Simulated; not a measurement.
# Cs2AgSbBr6 (Fm-3m): equation of state with a fit from a Python script

A script is to give an equation of state with a fit; the system is Cs2AgSbBr6 (Fm-3m).

Program: an electronic-structure code, driven from Python. Level of theory: DFT PBE, plane waves, PAW. These are calculated values, not measurements.

**1. The system**

It takes space group Fm-3m (No. 225, cubic). Conventional cell: a = 11.379 Å, b = 11.379 Å, c = 11.379 Å, α = 90.00°, β = 90.00°, γ = 90.00°. Cs (site symmetry -43m) has 12 Br at 4.02 Å as nearest neighbours. Ag (site symmetry m-3m) has 6 Br at 2.86 Å as nearest neighbours. Sb (site symmetry m-3m) is surrounded by 6 Br at 2.83 Å. Around Br (site symmetry 4mm) lie 1 Sb at 2.83 Å and 1 Ag at 2.86 Å and 4 Cs at 4.02 Å.

No structure file is read: the coordinates are typed or built in the script.

**2. The code**

run_eos.py reads:

```python
"""Bulk modulus of Cs2AgSbBr6 from an E(V) curve."""

import argparse
import warnings

import dft as az
from ase.eos import EquationOfState
from ase.units import GPa
import numpy as np

parser = argparse.ArgumentParser(description="Bulk modulus of Cs2AgSbBr6 from an E(V) curve.")
parser.add_argument("--xc", required=True, help="exchange-correlation functional")
parser.add_argument("--ecut", type=float, default=500.0, help="plane-wave cutoff (eV)")
parser.add_argument("--mesh", type=int, nargs=3, required=True, help="k-point sampling")
args = parser.parse_args()

vectors0 = np.array([
    [0.0, 5.689253, 5.689253],
    [5.689253, 0.0, 5.689253],
    [5.689253, 5.689253, 0.0],
])
sites = [
    ("Cs", (0.75, 0.75, 0.75)),
    ("Cs", (0.25, 0.25, 0.25)),
    ("Ag", (0.5, 0.5, 0.5)),
    ("Sb", (0.0, 0.0, 0.0)),
    ("Br", (0.751554, 0.248446, 0.248446)),
    ("Br", (0.248446, 0.248446, 0.751554)),
    ("Br", (0.248446, 0.751554, 0.751554)),
    ("Br", (0.248446, 0.751554, 0.248446)),
    ("Br", (0.751554, 0.248446, 0.751554)),
    ("Br", (0.751554, 0.751554, 0.248446)),
]


def make_crystal(cell):
    crystal = az.Crystal(lattice=az.Lattice.of(cell))
    for symbol, position in sites:
        crystal = crystal.atom(symbol, position)
    return crystal


def main() -> None:
    warnings.simplefilter("ignore", az.DeckWarning)

    # scale the volume, keep shape and fractions
    volumes, energies, pressures = [], [], []
    for scale in np.linspace(0.92, 1.08, 7):
        cell = vectors0 * scale ** (1 / 3)
        job = make_crystal(cell).calculation()
        job = job.functional(args.xc).occupations(az.OccupationsMethod.FIXED)
        job = job.basis(args.ecut)
        job = job.kpoints(*args.mesh)
        job = job.stress()
        summary = job.run().report
        volumes.append(abs(np.linalg.det(cell)) / len(sites))
        energies.append(summary["free_energy_ev"] / len(sites))
        pressures.append(np.trace(summary["stress_gpa"]) / 3)
        print(f"V = {volumes[-1]:8.4f} A^3/atom  F = {energies[-1]:.5f} eV/atom  P = {pressures[-1]:8.3f} GPa")

    eos = EquationOfState(volumes, energies, eos="birchmurnaghan")
    v0, e0, bulk = eos.fit()
    print(f"V0 = {v0:.4f} A^3/atom, E0 = {e0:.5f} eV/atom, B = {bulk / GPa:.1f} GPa")
    eos.plot("eos.png")


if __name__ == "__main__":
    main()
```

**3. Launch**

On the command line:

```console
$ python run_eos.py --xc PBE --mesh 4 4 4
```

Standard output:

```text
V =  33.8831 A^3/atom  F = -4212.64212 eV/atom  P =    2.417 GPa
V =  34.8653 A^3/atom  F = -4212.65400 eV/atom  P =    1.483 GPa
V =  35.8474 A^3/atom  F = -4212.66058 eV/atom  P =    0.684 GPa
V =  36.8295 A^3/atom  F = -4212.66262 eV/atom  P =    0.001 GPa
V =  37.8116 A^3/atom  F = -4212.66079 eV/atom  P =   -0.583 GPa
V =  38.7937 A^3/atom  F = -4212.65565 eV/atom  P =   -1.082 GPa
V =  39.7759 A^3/atom  F = -4212.64766 eV/atom  P =   -1.508 GPa
V0 = 36.8315 A^3/atom, E0 = -4212.66262 eV/atom, B = 23.7 GPa
```

Wall time 91 s (1 thread of Arm Neoverse V1, shared host); peak memory 0.83 GiB.

**4. The engine's runs**

One row for each of the 7 runs:

| run | volume (Å³/atom) | energy from run 4 (meV/atom) | pressure (GPa) | gap on the mesh (eV) | SCF cycles | CPU time (s) |
| --- | --- | --- | --- | --- | --- | --- |
| 1 | 33.883 | 20.50 | 2.42 | 0.73 | 7 | 12 |
| 2 | 34.865 | 8.62 | 1.48 | 0.79 | 7 | 11 |
| 3 | 35.847 | 2.05 | 0.68 | 0.84 | 7 | 12 |
| 4 | 36.829 | 0.00 | 0.00 | 0.89 | 7 | 12 |
| 5 | 37.812 | 1.83 | -0.58 | 0.93 | 7 | 13 |
| 6 | 38.794 | 6.97 | -1.08 | 0.97 | 6 | 13 |
| 7 | 39.776 | 14.96 | -1.51 | 1.01 | 7 | 14 |

**5. What came out**

| quantity | value |
| --- | --- |
| runs compared | 7 |
| range of energy | 20.50 meV/atom |
| lowest point, volume (Å³/atom) | 36.829 |
| equilibrium volume (fit) | 36.83 Å³/atom |
| bulk modulus (fit) | 24 GPa |

In words: A third-order Birch-Murnaghan fit through the 7 points has its minimum at 36.83 Å³ an atom, 0.0 % above the typed cell, with a bulk modulus of 24 GPa and dB/dP = 4.8. From that minimum the energy rises by 20.5 meV an atom on the compressed side and 15.0 meV on the expanded side. Shape and fractional positions are held along the curve, so the bulk modulus is an upper value where they are free to relax. For a gap this small the mesh is coarse, and bands can meet between its points. Pressure is positive in compression. This cell is a computed structure, which may not be the phase found in nature.
